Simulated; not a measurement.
**ScSi4O: from a guess to a relaxed structure**

Aim: relax a trial structure of ScSi4O and see where it ends.

Computed with an electronic-structure code (DFT PBE, scalar-relativistic, plane waves, PAW, unless a step's input says otherwise).

### Step 1. The starting structure

Symmetry: F-43m, No. 216, cubic system. The conventional cell has a = 6.948 Å, b = 6.948 Å, c = 6.948 Å, α = 90.00°, β = 90.00°, γ = 90.00°. Sc (site symmetry -43m) has 12 Si at 2.88 Å and 4 O at 3.01 Å in its first shell of neighbours. Around O (site symmetry -43m) lie 12 Si at 2.88 Å and 4 Sc at 3.01 Å.

As a file:

```cif
data_structure
_symmetry_space_group_name_H-M 'P 1'
_symmetry_Int_Tables_number 1
_cell_length_a 4.9130
_cell_length_b 4.9130
_cell_length_c 4.9130
_cell_angle_alpha 60.000
_cell_angle_beta 60.000
_cell_angle_gamma 60.000
_cell_volume 83.86
loop_
_atom_site_label
_atom_site_type_symbol
_atom_site_fract_x
_atom_site_fract_y
_atom_site_fract_z
_atom_site_occupancy
Sc1 Sc 0.75000 0.75000 0.75000 1
Si1 Si 0.87322 0.37559 0.37559 1
Si2 Si 0.37559 0.37559 0.37559 1
Si3 Si 0.37559 0.87322 0.37559 1
Si4 Si 0.37559 0.37559 0.87322 1
O1 O 0.00000 0.00000 0.00000 1
```

A structure generator made this guess: species swapped into a database cell of NdInPt4 (F-43m, No. 216), with O on the Nd sites, Sc on the In sites and Si on the Pt sites. The dimensions are guesses.

### Step 2. The guess as it stands, on a coarse mesh

Contents of input.yaml:

```yaml
crystal:
  lattice:
    - [0.0, 3.47404114, 3.47404114]
    - [3.47404114, 0.0, 3.47404114]
    - [3.47404114, 3.47404114, 0.0]
  atoms:
    - { symbol: Sc, position: [0.75, 0.75, 0.75] }
    - { symbol: Si, position: [0.87321839, 0.37559387, 0.37559387] }
    - { symbol: Si, position: [0.37559387, 0.37559387, 0.37559387] }
    - { symbol: Si, position: [0.37559387, 0.87321839, 0.37559387] }
    - { symbol: Si, position: [0.37559387, 0.37559387, 0.87321839] }
    - { symbol: O, position: [0.0, 0.0, 0.0] }
basis:
  ecutwfc: 420
kpoints:
  mp_grid: { grid: [4, 4, 4] }
hamiltonian:
  xc: pbe
scf:
  occupations: { method: gaussian, width: 0.1 }
  lower_state_search: "off"
output:
  forces: true
  stress: true
  eigenvalues: true
```

Started as:

```bash
> dft run input.yaml --threads 1 --pin off --max-ram 2560MiB --backend cpu --events-out ev --progress --plain --runs-dir out
```

The log of the run, cut to the lines that bear on the results:

```text
Warning: RAYON_NUM_THREADS=1 ignored (pool sized by the plan → 1); use --threads N
[...]
Pseudopotentials: kind: paw
Pseudopotential: Sc, paw, valence charge 11, recommended cutoff 420 eV (normal), Sc.paw
Pseudopotential: Si, paw, valence charge 4, recommended cutoff 420 eV (normal), Si.paw
Pseudopotential: O, paw, valence charge 6, recommended cutoff 420 eV (normal), O.paw
Functional definition: PBE
[...]
Crystal: 6 atoms, lattice volume = 83.856 Å³
Basis set: ecut = 420 eV, 1639 PW (Γ), exchange–correlation on 72×72×72 points (8 copies of the dense FFT grid, shifted against one another)
Bands: 23, of which v1, the nominal top of the filled ones, is band 17 counted from 1 (16 counted from 0)
Symmetry: 24 space group operations
Space group: F-43m (ITA 216), of the structure as read, at distance tolerance 4.4e-5 Å
k-points: 8 of 64 (time reversal used)
[...]
SCF iter   1: F=—  HF=-5244.507035 eV  |F-HF|=—  |Δ(HF+E_count)|=         —  Δρ=4.56e-3  dr2=1.63e-2  ethr=1.77e-3  ⟨swp⟩=5.6  Hψ=937  notcnv=0
[...]
SCF iter   7: F=-5244.504953 eV  HF=-5244.504953 eV  |F-HF|=4.45e-8  |Δ(HF+E_count)|=   7.30e-8  Δρ=5.46e-6  dr2=4.93e-8  ethr=3.03e-10  ⟨swp⟩=7.6  Hψ=877  notcnv=0
[...]
SCF converged after 7 iterations
Free energy (F): -5244.504953 eV
[...]
E sigma→0 (E₀):  -5244.499933 eV
Entropy (-TS):   -0.010040 eV (-1.673 meV/atom)
Fermi energy:    10.652699 eV
[...]
--- Forces (eV/Å), atoms counted from 1 ---
  atom   1  Sc    -0.00000000     0.00000000    -0.00000000
  atom   2  Si    -0.51305505     0.51305505     0.51305505
  atom   3  Si    -0.51305505    -0.51305505    -0.51305505
  atom   4  Si     0.51305505    -0.51305505     0.51305505
  atom   5  Si     0.51305505     0.51305505    -0.51305505
  atom   6  O      0.00000000    -0.00000000    -0.00000000
[...]
--- Stress (GPa, compression-positive) ---
        3.283596      -0.000000      -0.000000
       -0.000000       3.283596       0.000000
       -0.000000       0.000000       3.283596
  P = ⅓ Tr σ = 3.2836 GPa (32.836 kbar)
--- Band table (eV; the first three rows and the last of 8) ---
  k-point 0: bands = ["-38.9428", "-17.6075", "-17.6075", "-17.6075", "-6.3224", "-2.4474", "3.0959", "5.0481", "5.0481", "5.0481", "6.1254", "6.1254", "6.1254", "7.9210", "7.9210", "8.8335", "8.8335", "8.8335", "11.9572", "13.9652", "13.9652", "13.9652", "14.8466"]
[...]
```

Wall time 4.4 s (1 thread of Intel Xeon at 2.50GHz (Skylake/Cascade Lake), shared host); peak memory 0.34 GiB.

From the probe: pressure 3.3 GPa, largest force 0.89 eV/Å, gap on this mesh none (metal). A cheap, loose relaxation comes first.

### Step 3. Spin check on a coarse mesh

Edit input.yaml of step 2 so:

```diff
@@ -11,3 +11,3 @@
     - { symbol: Si, position: [0.37559387, 0.37559387, 0.87321839] }
-    - { symbol: O, position: [0.0, 0.0, 0.0] }
+    - { symbol: O, position: [0.0, 0.0, 0.0], spin: 1.0 }
 basis:
@@ -25 +25,4 @@
   eigenvalues: true
+  populations: true
+magnetization:
+  spin_polarized: true
```

Started as:

```bash
> dft run input.yaml --threads 1 --pin off --max-ram 2560MiB --backend cpu --events-out ev --progress --plain --runs-dir out
```

The log of the run, cut to the lines that bear on the results:

```text
[...]
SCF converged after 21 iterations
Magnetization: 0.0000 μB (16.5000 up, 16.5000 down)
Absolute magnetization: 0.0000 μB (∫|ρ↑−ρ↓|, with the PAW one-centre terms)
Spin contamination: 0.0000 ħ² per cell (⟨S²⟩ above its minimum at these occupations)
Per-site moments (μB) at R_I (Å): [(-9.165242878789526e-7, 1.187705982192631), (3.5089335904234243e-7, 1.0084994820568374), (3.508933590683524e-7, 1.0084994820568374), (3.5089335904934835e-7, 1.0084994820568374), (3.5089335904658967e-7, 1.0084994820568374), (-1.2292744376090754e-8, [...]
Free energy (F): -5244.504953 eV
[...]
E sigma→0 (E₀):  -5244.499933 eV
Entropy (-TS):   -0.010041 eV (-1.673 meV/atom)
Fermi energy:    10.652708 eV
[...]
--- Forces (eV/Å), atoms counted from 1 ---
  atom   1  Sc    -0.00000000     0.00000000    -0.00000000
  atom   2  Si    -0.51304299     0.51304299     0.51304299
  atom   3  Si    -0.51304299    -0.51304299    -0.51304299
  atom   4  Si     0.51304299    -0.51304299     0.51304299
  atom   5  Si     0.51304299     0.51304299    -0.51304299
  atom   6  O      0.00000000    -0.00000000    -0.00000000
[...]
--- Stress (GPa, compression-positive) ---
        3.283146       0.000000      -0.000000
       -0.000000       3.283146       0.000000
       -0.000000       0.000000       3.283146
  P = ⅓ Tr σ = 3.2831 GPa (32.831 kbar)
--- Band table (eV; the first three rows and the last of 16) ---
[... band rows left out ...]
[...]
--- Löwdin populations: 6 sites ---
  site symbol       q [e]    m [muB]
     0     Sc     10.3305    -0.0000
     1     Si      3.8519     0.0000
     2     Si      3.8519     0.0000
     3     Si      3.8519     0.0000
     4     Si      3.8519     0.0000
     5      O      6.7492    -0.0000
  spilling = 0.015541 (of n_electrons = 33.000000)
```

Run time: 17 s. Hardware: 1 thread of Intel Xeon at 2.50GHz (Skylake/Cascade Lake), shared host; peak memory 0.36 GiB.

By site:

```
atom  Löwdin electrons
 Sc1             10.33
 Si2              3.85
 Si3              3.85
 Si4              3.85
 Si5              3.85
  O6              6.75
```

The Löwdin counts miss 0.51 of the 33 electrons, which the atomic orbitals do not span, so they are no charges.

The same cell is solved with trial moments on O. The largest site moment that stays is 0.00 μB and the cell's total 0.00 μB. The workflow keeps spin only above 0.25 μB on a site, so the next run goes without spin.

### Step 4. A loose first relaxation

Edit input.yaml of step 3 so:

```diff
@@ -11,3 +11,3 @@
     - { symbol: Si, position: [0.37559387, 0.37559387, 0.87321839] }
-    - { symbol: O, position: [0.0, 0.0, 0.0], spin: 1.0 }
+    - { symbol: O, position: [0.0, 0.0, 0.0] }
 basis:
@@ -25,4 +25,6 @@
   eigenvalues: true
-  populations: true
-magnetization:
-  spin_polarized: true
+relax:
+  adjacent_minimum: "off"
+  f_tol: 0.04
+  max_steps: 70
+  cell: { stress_tol: 0.4 }
```

Started as:

```bash
> dft run input.yaml --threads 1 --pin off --max-ram 2560MiB --backend cpu --events-out ev --progress --plain --runs-dir out
```

The log of the run:

```text
Warning: RAYON_NUM_THREADS=1 ignored (pool sized by the plan → 1); use --threads N
Engine: dft, x86_64-unknown-linux-gnu
[... 5 set-up lines as earlier in the session ...]
  parameter kappa = 0.804
  parameter beta = 0.06672455060314922
  exchange = pbe_x(kappa = kappa, mu = beta*pi^2/3)
  correlation = pbe_c(beta = beta)
Crystal: 6 atoms, lattice volume = 83.856 Å³
Basis set: ecut = 420 eV, 1639 PW (Γ), exchange–correlation on 72×72×72 points (8 copies of the dense FFT grid, shifted against one another)
Bands: 23, of which v1, the nominal top of the filled ones, is band 17 counted from 1 (16 counted from 0)
[... 2 set-up lines as earlier in the session ...]
k-points: 8 of 64 (time reversal used)
Non-local potential: Sc, projectors of the file, l = 0: 3, l = 1: 2, l = 2: 3, l = 3: 1
Non-local potential: Si, projectors of the file, l = 0: 2, l = 1: 2, l = 2: 2
Non-local potential: O, projectors of the file, l = 0: 2, l = 1: 2, l = 2: 1
PAW form: soft (Blöchl's): semilocal exchange-correlation on the pseudo side does not see the compensation charge
PAW one-centre angular grid: Sc, 590 points (default); XC on 64 Gauss nodes
PAW one-centre angular grid: Si, 110 points (default); XC on 64 Gauss nodes
PAW one-centre angular grid: O, 110 points (default); XC on 64 Gauss nodes
Initial density: superposition of atomic densities (neutral atoms: chi_scale 0, normalization atom), corrected by the library's trained network
Initial wavefunctions: pseudopotential atomic-orbital guess
Functional: x = pbe(κ = 0.804, μ = 0.2195149727645171), c = pbe(β = 0.06672455060314922)
SCF iter   1: F=—  HF=-5244.507036 eV  |F-HF|=—  |Δ(HF+E_count)|=         —  Δρ=4.56e-3  dr2=1.63e-2  ethr=1.77e-3  ⟨swp⟩=5.6  Hψ=937  notcnv=0
preconditioner: auto → Kerker (q_TF=auto, 2.336 Å⁻¹)  [metal: Δε(μ)=0.035 eV  Ē_g=7.844 eV  σ=0.100 eV  W_gap=0.20  n_scr=14 (ndim 8)  ℏωp=20.3 eV  f_vac=0.000  D(μ)=2.07/eV (n_scr^D=14)]
SCF iter   2: F=—  HF=-5244.505707 eV  |F-HF|=—  |Δ(HF+E_count)|=   1.33e-3  Δρ=2.97e-3  dr2=8.04e-3  ethr=4.95e-5  ⟨swp⟩=1.0  Hψ=248  notcnv=0
SCF iter   3: F=—  HF=-5244.505137 eV  |F-HF|=—  |Δ(HF+E_count)|=   5.70e-4  Δρ=1.21e-3  dr2=1.47e-3  ethr=2.44e-5  ⟨swp⟩=2.0  Hψ=261  notcnv=0
SCF iter   4: F=—  HF=-5244.504989 eV  |F-HF|=—  |Δ(HF+E_count)|=   1.48e-4  Δρ=4.21e-4  dr2=2.14e-4  ethr=4.44e-6  ⟨swp⟩=1.2  Hψ=173  notcnv=0
SCF iter   5: F=—  HF=-5244.504964 eV  |F-HF|=—  |Δ(HF+E_count)|=   2.44e-5  Δρ=1.31e-4  dr2=2.22e-5  ethr=6.49e-7  ⟨swp⟩=1.2  Hψ=173  notcnv=0
SCF iter   6: F=—  HF=-5244.504953 eV  |F-HF|=—  |Δ(HF+E_count)|=   1.12e-5  Δρ=2.09e-5  dr2=7.69e-7  ethr=6.71e-8  ⟨swp⟩=1.6  Hψ=181  notcnv=0
SCF iter   7: F=-5244.504953 eV  HF=-5244.504953 eV  |F-HF|=4.44e-8  |Δ(HF+E_count)|=   7.28e-8  Δρ=5.45e-6  dr2=4.92e-8  ethr=3.03e-10  ⟨swp⟩=7.6  Hψ=875  notcnv=0
SCF 1 converged in 7 iterations: F = -5244.504953 eV  dr2 = 4.92e-8
relax step   1: F+E_penalty+E_count = -5244.50495293 eV  Δ(F+E_penalty+E_count) = +0.000e0 eV  max|allowed force component| = 5.131e-1 eV/Å  Δτ_max = 0.0000 Å  P = +3.284 GPa  Ω = 83.856 Å³  (7 SCF iters, dr2 threshold 1.00e-7 eV, accepted)
Crystal: 6 atoms, lattice volume = 85.652 Å³
Basis set: ecut = 420 eV, 1687 PW (Γ), exchange–correlation on 72×72×72 points (8 copies of the dense FFT grid, shifted against one another)
Initial density: handed on by an earlier stage of this run
Initial wavefunctions: those handed on with the density
iter 1 solved again at ethr=2.50e-4 eV; its pass at ethr=3.10e-3 eV (dr2=8.25e-2 eV) is discarded
SCF iter   1: F=—  HF=-5244.573009 eV  |F-HF|=—  |Δ(HF+E_count)|=         —  Δρ=7.12e-3  dr2=8.31e-2  ethr=2.50e-4  ⟨swp⟩=1.1  Hψ=1031  notcnv=0
preconditioner: auto → none  [insulator: Δε(μ)=0.107 eV  Ē_g=7.792 eV  σ=0.100 eV  W_gap=0.55  n_scr=14 (ndim 8)  ℏωp=20.1 eV  f_vac=0.000  D(μ)=1.62/eV (n_scr^D=14)  ε∞_Penn≈7.6]
SCF iter   2: F=—  HF=-5244.562179 eV  |F-HF|=—  |Δ(HF+E_count)|=   1.08e-2  Δρ=2.22e-3  dr2=7.68e-3  ethr=2.50e-4  ⟨swp⟩=2.0  Hψ=247  notcnv=0
SCF iter   3: F=—  HF=-5244.561083 eV  |F-HF|=—  |Δ(HF+E_count)|=   1.10e-3  Δρ=7.05e-4  dr2=8.82e-4  ethr=2.33e-5  ⟨swp⟩=2.2  Hψ=255  notcnv=0
SCF iter   4: F=—  HF=-5244.560958 eV  |F-HF|=—  |Δ(HF+E_count)|=   1.25e-4  Δρ=1.42e-4  dr2=8.70e-6  ethr=2.67e-6  ⟨swp⟩=2.0  Hψ=219  notcnv=0
SCF iter   5: F=—  HF=-5244.560952 eV  |F-HF|=—  |Δ(HF+E_count)|=   5.35e-6  Δρ=3.16e-5  dr2=4.55e-7  ethr=2.64e-8  ⟨swp⟩=2.1  Hψ=287  notcnv=0
SCF iter   6: F=-5244.560953 eV  HF=-5244.560953 eV  |F-HF|=2.88e-9  |Δ(HF+E_count)|=   4.48e-7  Δρ=3.69e-6  dr2=9.65e-9  ethr=1.38e-9  ⟨swp⟩=3.2  Hψ=733  notcnv=0
SCF 2 converged in 6 iterations: F = -5244.560953 eV  dr2 = 9.65e-9
relax step   2: F+E_penalty+E_count = -5244.56095265 eV  Δ(F+E_penalty+E_count) = -5.600e-2 eV  max|allowed force component| = 2.098e-1 eV/Å  Δτ_max = 0.0148 Å  P = +0.573 GPa  Ω = 85.652 Å³  energy of the carried Pulay correction = -1.946e-3 eV  (6 SCF iters, dr2 threshold 6.00e-7 eV, accepted)
Crystal: 6 atoms, lattice volume = 86.066 Å³
iter 1 solved again at ethr=2.93e-5 eV; its pass at ethr=3.10e-3 eV (dr2=9.67e-3 eV) is discarded
SCF iter   1: F=—  HF=-5244.571184 eV  |F-HF|=—  |Δ(HF+E_count)|=         —  Δρ=2.34e-3  dr2=1.01e-2  ethr=2.93e-5  ⟨swp⟩=1.1  Hψ=871  notcnv=0
preconditioner: auto → Kerker (q_TF=auto, 2.325 Å⁻¹)  [metal: Δε(μ)=0.092 eV  Ē_g=7.735 eV  σ=0.100 eV  W_gap=0.49  n_scr=14 (ndim 8)  ℏωp=20.0 eV  f_vac=0.000  D(μ)=1.73/eV (n_scr^D=14)]
SCF iter   2: F=—  HF=-5244.569883 eV  |F-HF|=—  |Δ(HF+E_count)|=   1.30e-3  Δρ=1.11e-3  dr2=2.84e-3  ethr=2.93e-5  ⟨swp⟩=1.0  Hψ=184  notcnv=0
SCF iter   3: F=—  HF=-5244.569294 eV  |F-HF|=—  |Δ(HF+E_count)|=   5.89e-4  Δρ=1.14e-4  dr2=1.77e-5  ethr=8.59e-6  ⟨swp⟩=2.2  Hψ=249  notcnv=0
SCF iter   4: F=—  HF=-5244.569296 eV  |F-HF|=—  |Δ(HF+E_count)|=   1.97e-6  Δρ=4.66e-5  dr2=2.60e-6  ethr=5.37e-8  ⟨swp⟩=2.5  Hψ=288  notcnv=0
iter 5 did not close the SCF: its close was put off for the readings that it lacked (scf_convergence_deferred on its scf_iter line)
SCF iter   5: F=-5244.569296 eV  HF=-5244.569296 eV  |F-HF|=4.21e-8  |Δ(HF+E_count)|=   3.36e-7  Δρ=8.59e-6  dr2=9.38e-8  ethr=7.87e-9  ⟨swp⟩=2.8  Hψ=294  notcnv=0
SCF iter   6: F=-5244.569296 eV  HF=-5244.569296 eV  |F-HF|=7.46e-10  |Δ(HF+E_count)|=   9.61e-9  Δρ=3.08e-6  dr2=6.31e-9  ethr=2.84e-10  ⟨swp⟩=1.9  Hψ=595  notcnv=0
SCF 3 converged in 6 iterations: F = -5244.569296 eV  dr2 = 6.31e-9
relax step   3: F+E_penalty+E_count = -5244.56929588 eV  Δ(F+E_penalty+E_count) = -8.343e-3 eV  max|allowed force component| = 1.708e-2 eV/Å  Δτ_max = 0.0101 Å  P = +0.046 GPa  Ω = 86.066 Å³  energy of the carried Pulay correction = -2.390e-3 eV  (6 SCF iters, dr2 threshold 6.00e-7 eV, accepted)
Initial wavefunctions: pseudopotential atomic-orbital guess (no wavefunctions were taken with the density)
iter 1 solved again at ethr=2.72e-6 eV; its pass at ethr=3.10e-3 eV (dr2=8.97e-4 eV) is discarded
SCF iter   1: F=—  HF=-5244.571634 eV  |F-HF|=—  |Δ(HF+E_count)|=         —  Δρ=1.16e-4  dr2=2.16e-6  ethr=2.72e-6  ⟨swp⟩=2.4  Hψ=1306  notcnv=0
eigensolver tolerance schedule: the retry pair's looser diagonalisation over-reported the residual by 414.86 of it (diagonalisation noise at 0.57 of the residual, at the tolerance the schedule requests for it); recorded, not acted on — ethr = c·dr2/N_el stays at c = 1.0e-1
preconditioner: auto → Kerker (q_TF=auto, 2.325 Å⁻¹)  [metal: Δε(μ)=0.084 eV  Ē_g=7.720 eV  σ=0.100 eV  W_gap=0.45  n_scr=14 (ndim 8)  ℏωp=20.0 eV  f_vac=0.000  D(μ)=1.80/eV (n_scr^D=14)]
SCF iter   2: F=—  HF=-5244.571643 eV  |F-HF|=—  |Δ(HF+E_count)|=   8.79e-6  Δρ=5.53e-5  dr2=2.92e-7  ethr=6.54e-9  ⟨swp⟩=2.1  Hψ=317  notcnv=0
SCF iter   3: F=—  HF=-5244.571646 eV  |F-HF|=—  |Δ(HF+E_count)|=   3.02e-6  Δρ=8.17e-6  dr2=9.78e-9  ethr=8.84e-10  ⟨swp⟩=2.0  Hψ=283  notcnv=0
iter 4 did not close the SCF: its close was put off for the readings that it lacked (scf_convergence_deferred on its scf_iter line)
SCF iter   4: F=-5244.571646 eV  HF=-5244.571646 eV  |F-HF|=5.46e-11  |Δ(HF+E_count)|=   5.67e-8  Δρ=6.59e-7  dr2=2.26e-10  ethr=2.97e-11  ⟨swp⟩=2.0  Hψ=287  notcnv=0
iter 5 did not close the SCF: its close was put off for the readings that it lacked (scf_convergence_deferred on its scf_iter line)
SCF iter   5: F=-5244.571646 eV  HF=-5244.571646 eV  |F-HF|=2.18e-11  |Δ(HF+E_count)|=  1.46e-11  Δρ=1.37e-7  dr2=3.59e-11  ethr=1.00e-12  ⟨swp⟩=2.0  Hψ=284  notcnv=0
SCF iter   6: F=-5244.571646 eV  HF=-5244.571646 eV  |F-HF|=9.09e-13  |Δ(HF+E_count)|=  1.82e-12  Δρ=2.72e-8  dr2=9.21e-13  ethr=1.00e-12  ⟨swp⟩=1.1  Hψ=411  notcnv=0
SCF 4 converged in 6 iterations: F = -5244.571646 eV  dr2 = 9.21e-13
relax step   4: F+E_penalty+E_count = -5244.57164561 eV  Δ(F+E_penalty+E_count) = -2.350e-3 eV  max|allowed force component| = 1.709e-2 eV/Å  Δτ_max = 0.0000 Å  P = +0.098 GPa  Ω = 86.066 Å³  stress off target by 9.84e-2 GPa  SCF on the basis re-selected at this cell (its energy is not comparable with the rows above)  (6 SCF iters)
basis re-selected at this cell: Δ(F+E_penalty+E_count) = -2.350e-3 eV, ΔP = +0.052 GPa vs the last step (what re-selecting the basis moved, of the pressure what is left beyond the Pulay correction that the steps carried, after the strain that the cell walked since its last selection, with what the two solves' SCF thresholds leave and, on support functions, any second-order correction that the steps lacked; it is no measure of the basis error at this ecutwfc). This SCF's stress stands 9.84e-2 GPa from its target on what of the cell is left free (relax.cell.stress_tol is 4.00e-1 GPa) and its largest allowed force component is 1.71e-2 eV/Å (relax.f_tol is 4.00e-2 eV/Å): within both
SCF converged after 6 iterations
Free energy (F): -5244.571646 eV
Harris-Foulkes:  -5244.571646 eV  (|F-HF|=9.09e-13)
Internal energy: -5244.562638 eV  (E = F + TS)
E sigma→0 (E₀):  -5244.567142 eV
Entropy (-TS):   -0.009007 eV (-1.501 meV/atom)
Fermi energy:    10.269292 eV
--- Per-component energies (eV) ---
  E_band       = -74.478229
  E_kinetic    = 600.431918
  E_local      = -1230.493969  (includes V_loc(G=0)·N_el)
  E_nonlocal   = 232.476768
  E_hartree    = 448.718608
  E_xc         = -402.916301
  E_vxc        = -415.688941  (∫ρ·V_xc dr)
  E_paw        = -3161.832150  (= ΣΔE_a)
  E_vpaw       = -158.643509  (= ΣTr[D̂ρ^β])
  E_aug_tail   = 0.002288  (compensation charges beyond the density's cutoff)
  E_ewald      = -1730.949800
  E_smearing   = -0.009007  (= −TS)
  E_closure    = -0.000000  (closes the sum)
  Σ components = -5244.571646   (vs F -5244.571646, Δ=0.00e0)
--- Forces (eV/Å), atoms counted from 1 ---
  atom   1  Sc    -0.00000000     0.00000000     0.00000000
  atom   2  Si    -0.01709180     0.01709180     0.01709180
  atom   3  Si    -0.01709180    -0.01709180    -0.01709180
  atom   4  Si     0.01709180    -0.01709180     0.01709180
  atom   5  Si     0.01709180     0.01709180    -0.01709180
  atom   6  O      0.00000000    -0.00000000    -0.00000000
  max |Σ_I F_I| component: 2.23e-16 eV/Å
--- Stress (GPa, compression-positive) ---
        0.098440      -0.000000       0.000000
       -0.000000       0.098440       0.000000
       -0.000000       0.000000       0.098440
  P = ⅓ Tr σ = 0.0984 GPa (0.984 kbar)
--- Band table (eV; the first three rows and the last of 8) ---
  k-point 0: bands = ["-39.4066", "-18.0576", "-18.0576", "-18.0576", "-6.5324", "-2.6229", "2.8339", "4.8933", "4.8933", "4.8933", "5.6645", "5.6645", "5.6645", "7.6275", "7.6275", "8.6094", "8.6094", "8.6094", "11.6466", "13.4957", "13.4957", "13.4957", "14.3875"]
  k-point 1: bands = ["-39.4065", "-18.0621", "-18.0582", "-18.0582", "-6.4452", "-2.4111", "1.3725", "4.3046", "4.3046", "4.5005", "5.9799", "5.9799", "7.9100", "7.9100", "7.9790", "8.4933", "9.5833", "9.5833", "12.3599", "13.0274", "13.0274", "13.5100", "13.8642"]
  k-point 2: bands = ["-39.4064", "-18.0666", "-18.0587", "-18.0587", "-6.3588", "-2.0387", "0.1876", "3.9677", "3.9677", "4.4239", "5.9737", "5.9737", "8.2317", "8.5584", "8.5584", "10.9174", "10.9174", "11.0888", "11.4965", "12.1682", "12.1682", "12.9276", "12.9276"]
  k-point 7: bands = ["-39.4063", "-18.0640", "-18.0629", "-18.0608", "-6.3193", "-1.1227", "-0.9708", "2.4713", "3.5370", "5.8370", "6.3411", "7.5217", "8.3547", "8.6640", "8.8624", "9.5750", "9.8103", "11.7646", "12.1165", "12.2437", "12.6338", "12.8099", "13.1372"]
--- Relaxed structure (3 steps of the walk, 3 accepted, 1 SCFs on fresh bases) ---
  F+E_penalty+E_count = -5244.57164561 eV   max|allowed force component| = 1.709e-2 eV/Å   (the final SCF, on the basis selected at the relaxed cell)
  cell:  # Å, volume = 86.0660 Å³
    - [2.3056558448852547e-33, 3.5042937901548217, 3.5042937901548217]
    - [3.5042937901548217, -6.101708009392469e-33, 3.5042937901548217]
    - [3.5042937901548217, 3.5042937901548217, -3.897959605165126e-33]
  atoms:
    - { symbol: Sc, position: [0.75, 0.75, 0.75] }
    - { symbol: Si, position: [0.8794275653723105, 0.3735241448758965, 0.37352414487589647] }
    - { symbol: Si, position: [0.3735241448758965, 0.3735241448758965, 0.3735241448758965] }
    - { symbol: Si, position: [0.3735241448758965, 0.8794275653723105, 0.37352414487589647] }
    - { symbol: Si, position: [0.3735241448758965, 0.3735241448758965, 0.8794275653723105] }
    - { symbol: O, position: [2.4966939164928687e-19, -2.0805782637440542e-19, -4.16115652748788e-20] }
```

Wall time 17 s (1 thread of Intel Xeon at 2.50GHz (Skylake/Cascade Lake), shared host); peak memory 0.36 GiB.

Step by step:

| step | energy from step 1 (eV/cell) | largest force component (eV/Å) | pressure (GPa) | volume (Å³) |
| --- | --- | --- | --- | --- |
| 1 | 0.0000 | 0.5131 | 3.28 | 83.86 |
| 2 | -0.0560 | 0.2098 | 0.57 | 85.65 |
| 3 | -0.0643 | 0.0171 | 0.05 | 86.07 |
| 4 | -0.0667 | 0.0171 | 0.10 | 86.07 |

Step 1 is the start. Step 4 repeats the geometry before it on a plane-wave basis chosen anew for that cell, so its energy need not be comparable with the rows above.

Lengths and angles in the start's conventional setting:

|  | before | after | change |
| --- | --- | --- | --- |
| a (Å) | 6.948 | 7.009 | +0.9 % |
| b (Å) | 6.948 | 7.009 | +0.9 % |
| c (Å) | 6.948 | 7.009 | +0.9 % |
| volume (Å³/atom) | 13.98 | 14.34 | +2.6 % |
| shortest distance (Å) | 2.445 | 2.449 | +0.2 % |
| space group (0.01 Å) | F-43m | F-43m | same |

The run keeps the 24 symmetry operations of the start, so it could not have lowered the symmetry.

[end of part 1 of 2]
